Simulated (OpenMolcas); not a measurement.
# Pd²⁺ among point charges: CASSCF and CASPT2 levels and susceptibility

Aim: the splitting of the states of Pd²⁺ in the field of 4 point charges, its lowest levels with spin-orbit coupling and its magnetic susceptibility.

The numbers are computed with OpenMolcas 26.06 (state-averaged CASSCF and CASPT2, spin-orbit coupling by RASSI with atomic mean-field integrals), except any that are marked as measured or tabulated.

## 1. The atom as given

| Item | Value |
| --- | --- |
| Species | Pd²⁺ (palladium, Z = 46, 44 electrons) |
| Basis | ANO-RCC-VTZP [7s6p4d2f1g], 68 functions |
| Scalar Hamiltonian | DKH2, point nucleus |
| Inactive shells | 1s 2s 2p 3s 3p 3d 4s 4p |
| Active space | 8 electrons in 5 orbitals (4d) |
| Some configurations of this space | 4d⁸ |
| Orbitals | optimised for each spin and parity, averaged over all roots |

Outer shells as boxes (Hund's rule):

4d8
```
4d [↑↓][↑↓][↑↓][↑ ][↑ ]
```

The ion sits among 4 point charges of -2.5 e arranged as a tetrahedron (Td), 2.2 Å from the ion.

Each step is its own input file, run in one work folder so that later steps find the files of earlier ones. Labels, J, g values, rates, χT and fits are worked out afterwards by a script from the matrices that RASSI stores.

## 2. Basis and integrals

Input file a.inp:

```
&GATEWAY
Coord
1

Pd 0.0 0.0 0.0
Basis=ANO-RCC-VTZP
Group=NoSym
NoMove
AngMom=0.0 0.0 0.0
AMFI
XField
4 Angstrom 0
1.270171 1.270171 1.270171 -2.500000
1.270171 -1.270171 -1.270171 -2.500000
-1.270171 1.270171 -1.270171 -2.500000
-1.270171 -1.270171 1.270171 -2.500000
&SEWARD
```

On the command line:

```bash
> OMP_NUM_THREADS=1 MOLCAS_MEM=1689 MOLCAS_PROJECT=a pymolcas a.inp > a.log
```

Output:

```text
Basis set label: PD.ANO-RCC...7S6P4D2F1G.

      Electronic valence basis set:
      ------------------
      Associated Effective Charge  46.000000 au
      Associated Actual Charge     46.000000 au
      Nuclear Model: Point charge

      Shell  nPrim  nBasis  Cartesian Spherical Contaminant
         s      21       7        X
         p      18       6        X
         d      13       4                 X
         f       6       2                 X
         g       4       1                 X
                  Relativistic Douglas-Kroll-Hess integrals:
                    - DKH order of Hamiltonian: 2
                    - DKH order of Properties : 0
                  Atomic mean-field integrals
```

## 3. CASSCF: triplets, 10 roots

Input file a.inp:

```
&RASSCF
FileOrb=start.orb
Symmetry=1
Spin=3
nActEl=8 0 0
Inactive=18
Ras2=5
CIRoot=10 10 1
SDav=10
CIMx=300
Iter=120 100
PrWF=0.3
OrbListing=Nothing
MaxOrb=0
>>> COPY $Project.JobIph JOB001
```

start.orb holds the contracted functions of the basis, ordered by shell, or the orbitals of the step before.

Output, cut to the lines that bear on the results:

```text
[...]
      Number of active orbitals                  5
[...]
      Spin quantum number                      1.0
[...]
      Active orbitals                            5
[...]
      Number of CSFs                            10
      Number of root(s) required                10
[...]
      Convergence after 11 iterations
[...]
      Natural orbitals and occupation numbers for root  1
      sym 1:   2.000000   1.013573   1.986427   1.013573   1.986427
      Natural orbitals and occupation numbers for root  2
      sym 1:   2.000000   1.036190   1.036190   1.963810   1.963810
      Natural orbitals and occupation numbers for root  3
      sym 1:   1.019576   1.019576   1.980424   1.980424   2.000000
::    RASSCF root number  1 Total energy:  -5045.88289543
::    RASSCF root number  2 Total energy:  -5045.88289543
::    RASSCF root number  3 Total energy:  -5045.88289543
[...]
::    RASSCF root number  7 Total energy:  -5045.86581204
::    RASSCF root number  8 Total energy:  -5045.81271456
::    RASSCF root number  9 Total energy:  -5045.81271456
::    RASSCF root number 10 Total energy:  -5045.81271456
```

## 4. CASSCF: singlets, 15 roots

Input file a.inp:

```
&RASSCF
FileOrb=start.orb
Symmetry=1
Spin=1
nActEl=8 0 0
Inactive=18
Ras2=5
CIRoot=15 15 1
SDav=15
CIMx=300
Iter=120 100
PrWF=0.3
OrbListing=Nothing
MaxOrb=0
>>> COPY $Project.JobIph JOB002
```

Output, cut to the lines that bear on the results:

```text
[...]
      Number of active orbitals                  5
[...]
      Spin quantum number                      0.0
[...]
      Active orbitals                            5
[...]
      Number of CSFs                            15
      Number of root(s) required                15
[...]
      Convergence after  8 iterations
[...]
      Natural orbitals and occupation numbers for root  1
      sym 1:   2.000000   1.576916   1.423462   1.423132   1.576490
      Natural orbitals and occupation numbers for root  2
      sym 1:   1.999948   1.425162   1.405967   1.571725   1.597199
      Natural orbitals and occupation numbers for root  3
      sym 1:   1.580362   1.417530   1.582756   1.419352   2.000000
::    RASSCF root number  1 Total energy:  -5045.82393865
::    RASSCF root number  2 Total energy:  -5045.82393865
::    RASSCF root number  3 Total energy:  -5045.82393865
[...]
::    RASSCF root number 12 Total energy:  -5045.78846821
::    RASSCF root number 13 Total energy:  -5045.78846821
::    RASSCF root number 14 Total energy:  -5045.78803188
::    RASSCF root number 15 Total energy:  -5045.66301892
```

## 5. State interaction with spin-orbit coupling

Input file a.inp:

```
&RASSI
NrOfJobIphs=2 10 15
1 2 3 4 5 6 7 8 9 10
1 2 3 4 5 6 7 8 9 10 11 12 13 14 15
IphNames
JOB001
JOB002
EJob
SpinOrbit
DIPRint=1.0
SOCoupling=1000.0
Subsets=2
Property=9
'ANGMOM' 1 'ANGMOM' 2 'ANGMOM' 3 'MLTPL  1' 1 'MLTPL  1' 2 'MLTPL  1' 3
'AMFI' 1 'AMFI' 2 'AMFI' 3
SOProperty=3
'ANGMOM' 1 'ANGMOM' 2 'ANGMOM' 3
```

On the command line:

```bash
> OMP_NUM_THREADS=1 MOLCAS_MEM=1689 MOLCAS_PROJECT=a pymolcas a.inp > a.log
```

Output:

```text
SPIN-FREE ENERGIES:
  (Shifted by EMIN (a.u.) =      -5045.8828954255)

 SF State       Relative EMIN(au)   Rel lowest level(eV)    D:o, cm**(-1)      L_eff

     1             0.0000000000        0.0000000000              0.0000         3.0
     2             0.0000000000        0.0000000000              0.0000         3.0
     3             0.0000000000        0.0000000000              0.0000         3.0
     4             0.0078876585        0.2146341217           1731.1409         3.0
     5             0.0078876585        0.2146341217           1731.1409         3.0
     6             0.0078876585        0.2146341217           1731.1409         3.0
     7             0.0170833825        0.4648625191           3749.3691         3.0
    11             0.0589567730        1.6042955217          12939.5160         2.0
    12             0.0589567730        1.6042955217          12939.5160         2.0
    13             0.0589567730        1.6042955217          12939.5160         2.0
    14             0.0614527477        1.6722144549          13487.3192         2.2
    15             0.0614527477        1.6722144549          13487.3192         2.2
    10             0.0701808705        1.9097187733          15402.9207         1.0
     8             0.0701808705        1.9097187733          15402.9207         1.0
     9             0.0701808705        1.9097187733          15402.9207         1.0
    16             0.0886872910        2.4133041297          19464.6105         3.9
    17             0.0886872910        2.4133041297          19464.6105         3.9
    18             0.0886872910        2.4133041297          19464.6105         3.9
    19             0.0931060839        2.5335456119          20434.4235         4.0
    20             0.0931060839        2.5335456119          20434.4235         4.0
    21             0.0931060839        2.5335456119          20434.4235         4.0
    22             0.0944272184        2.5694955112          20724.3789         3.8
    23             0.0944272184        2.5694955112          20724.3789         3.8
    24             0.0948635447        2.5813685557          20820.1415         4.0
    25             0.2198765016        5.9831444115          48257.3141         0.1
     Dipole printing threshold changed to   1.00000000E+00

++ Dipole transition strengths (spin-free states):
   -----------------------------------------------
     for osc. strength at least  1.00000000E+00

  ( Max oscillator strength is only    7.3200285392358645E-006 )
--
Eigenvalues of complex Hamiltonian:
   -----------------------------------
  (Shifted by EMIN (a.u.) =      -5045.8828954255)

 SO State       Relative EMIN(au)   Rel lowest level(eV)    D:o, cm**(-1)     J-value

     1            -0.0105739484        0.0000000000              0.0000         3.2
     2            -0.0085339106        0.0555122585            447.7366         1.8
     3            -0.0085339106        0.0555122585            447.7366         3.6
     4            -0.0085339106        0.0555122585            447.7366         3.7
     5            -0.0063131089        0.1159433503            935.1462         3.4
     6            -0.0063131089        0.1159433503            935.1462         2.8
     7            -0.0021766377        0.2285024661           1842.9967         3.1
     8            -0.0021766377        0.2285024661           1842.9967         3.0
     9            -0.0021766377        0.2285024662           1842.9967         2.9
    10             0.0082831146        0.5131268254           4138.6470         2.3
    11             0.0082831146        0.5131268254           4138.6470         2.3
    12             0.0082831146        0.5131268254           4138.6470         2.3
    13             0.0092109653        0.5383749284           4342.2866         2.2
    14             0.0092109653        0.5383749284           4342.2866         2.1
    15             0.0092109653        0.5383749283           4342.2866         2.8
    16             0.0112591832        0.5941097775           4791.8185         2.4
    17             0.0149898161        0.6956254704           5610.5978         1.4
    18             0.0149898161        0.6956254705           5610.5978         1.8
    19             0.0219776925        0.8857752739           7144.2594         2.0
    20             0.0219776925        0.8857752739           7144.2594         1.5
    21             0.0219776925        0.8857752739           7144.2594         2.0
    22             0.0550335843        1.7852719128          14399.1891         1.3
    23             0.0550335843        1.7852719126          14399.1891         1.9
    24             0.0550753334        1.7864079655          14408.3519         1.3
    25             0.0550753334        1.7864079655          14408.3519         1.8
    26             0.0550753334        1.7864079654          14408.3519         1.6
    27             0.0735601737        2.2894060929          18465.3054         0.7
    28             0.0735601737        2.2894060929          18465.3054         0.9
    29             0.0735601737        2.2894060929          18465.3054         0.7
    30             0.0736603425        2.2921318248          18487.2899         1.6
    31             0.0736603425        2.2921318250          18487.2899         1.5
    32             0.0736603425        2.2921318249          18487.2899         1.8
    33             0.0748731511        2.3251340283          18753.4707         1.6
    34             0.0748731511        2.3251340283          18753.4707         1.9
    35             0.0749956375        2.3284670525          18780.3533         0.0
    36             0.0893476548        2.7190053397          21930.2570         3.3
    37             0.0893476548        2.7190053397          21930.2570         3.0
    38             0.0893476548        2.7190053398          21930.2570         3.0
    39             0.0935658598        2.8337885457          22856.0460         3.7
    40             0.0935658598        2.8337885457          22856.0460         3.7
    41             0.0935658598        2.8337885457          22856.0460         1.6
Weights of the five most important spin-orbit-free states for each spin-orbit state.

 SO State  Total energy (au)           Spin-free states, spin, and weights
 -------------------------------------------------------------------------------------------------------
    1        -0.010574       1 1.0  0.3319    3 1.0  0.3319    2 1.0  0.3319   24 0.0  0.0041   10 1.0  0.0000
    2        -0.008534       2 1.0  0.4074    3 1.0  0.2540    1 1.0  0.1557    5 1.0  0.0810    4 1.0  0.0775
    3        -0.008534       1 1.0  0.3758    3 1.0  0.3577    2 1.0  0.0837    6 1.0  0.0755    4 1.0  0.0581
    4        -0.008534       2 1.0  0.3260    1 1.0  0.2857    3 1.0  0.2055    6 1.0  0.0830    5 1.0  0.0526
    5        -0.006313       6 1.0  0.2674    2 1.0  0.2587    5 1.0  0.1541    1 1.0  0.1506    3 1.0  0.1217
    6        -0.006313       4 1.0  0.2672    3 1.0  0.2323    1 1.0  0.2034    5 1.0  0.1545    2 1.0  0.0953
    7        -0.002177       3 1.0  0.1911    2 1.0  0.1641    4 1.0  0.1587    6 1.0  0.1574    5 1.0  0.1390
    8        -0.002177       2 1.0  0.2055    5 1.0  0.1820    6 1.0  0.1629    7 1.0  0.1273    4 1.0  0.1102
    9        -0.002177       1 1.0  0.2549    4 1.0  0.1863    6 1.0  0.1347    5 1.0  0.1341    7 1.0  0.1273
   10         0.008283       3 1.0  0.2760    1 1.0  0.2515    7 1.0  0.2124    6 1.0  0.1034    4 1.0  0.1010
   11         0.008283       2 1.0  0.2661    7 1.0  0.2124    1 1.0  0.1694    3 1.0  0.1203    4 1.0  0.1059
   12         0.008283       2 1.0  0.2613    7 1.0  0.2124    3 1.0  0.1596    1 1.0  0.1350    6 1.0  0.1070
```

These steps: 7.7 s of run time, 1 thread, shared host.

Spin-free states, with their symmetry labels:

| state | degeneracy | E (cm-1) | free-ion L (%) |
| --- | --- | --- | --- |
| 3T1 | 3 | 0 | F (100) |
| 3T2 | 3 | 1731 | F (100) |
| 3A2 | 1 | 3749 | F (100) |
| 1T2 | 3 | 12940 | D (98) |
| 1E | 2 | 13487 | D (91) |
| 3T1 | 3 | 15403 | P (100) |
| 1T2 | 3 | 19465 | G (98) |
| 1T1 | 3 | 20434 | G (100) |
| 1E | 2 | 20724 | G (91) |
| 1A1 | 1 | 20820 | G (100) |
| 1A1 | 1 | 48257 | S (100) |

With spin-orbit coupling:

| E (cm-1) | Degeneracy | Label | 2S+1 |
| --- | --- | --- | --- |
| 0.0 | 1 | A1 | 3 |
| 447.7 | 3 | T1 | 3 |
| 935.1 | 2 | E | 3 |
| 1843 | 3 | T2 | 3 |
| 4139 | 3 | T2 | 3 |
| 4342 | 3 | T1 | 3 |
| 4792 | 1 | A2 | 3 |
| 5611 | 2 | E | 3 |
| 7144 | 3 | T2 | 3 |
| 14399 | 2 | E | 1 |
| 14408 | 3 | T2 | 1 |
| 18465 | 3 | T1 | 3 |
| 18487 | 3 | T2 | 3 |
| 18753 | 2 | E | 3 |
| 18780 | 1 | A1 | 3 |
| 21930 | 3 | T2 | 1 |
| 22856 | 3 | T1 | 1 |
| 23244 | 1 | A1 | 1 |
| 23251 | 2 | E | 1 |
| 50999 | 1 | A1 | 1 |

Powder χT (cm³ K/mol): 0.02 at 2 K, 0.06 at 5 K, 0.12 at 10 K, 0.24 at 20 K, 0.61 at 50 K, 1.22 at 100 K, 1.77 at 150 K, 2.22 at 200 K, 2.54 at 250 K, 2.78 at 300 K.

A ligand-field fit to the states below 45000 cm-1 gives 10Dq = -2040 cm-1, B = 937 cm-1 and C = 3754 cm-1 (C/B = 4.01), with a deviation of 42 cm-1.

Orbitals of the lowest block (energies include the constant potential of the surroundings):

```csv
shell,space,energy (hartree),mean occupation,⟨r²⟩ (bohr²)
1s,inactive,-897.6236,2.000,0.00133
2s,inactive,-132.9442,2.000,0.0224
2p,inactive,-118.8779,6.000,0.0177
3s,inactive,-24.1277,2.000,0.163
3p,inactive,-19.3705,6.000,0.165
3d,inactive,-11.7957,10.000,0.151
4s,inactive,-2.4166,2.000,1.02
4p,inactive,-0.9571,6.000,1.23
4d,RAS2,,8.000,2.30
```

(Part 1 of 2 ends here.)

Time and hardware: of two timed runs behind this, the shorter took 7.7 s of wall time and the longer 7.8 s, on one thread (processor not recorded).
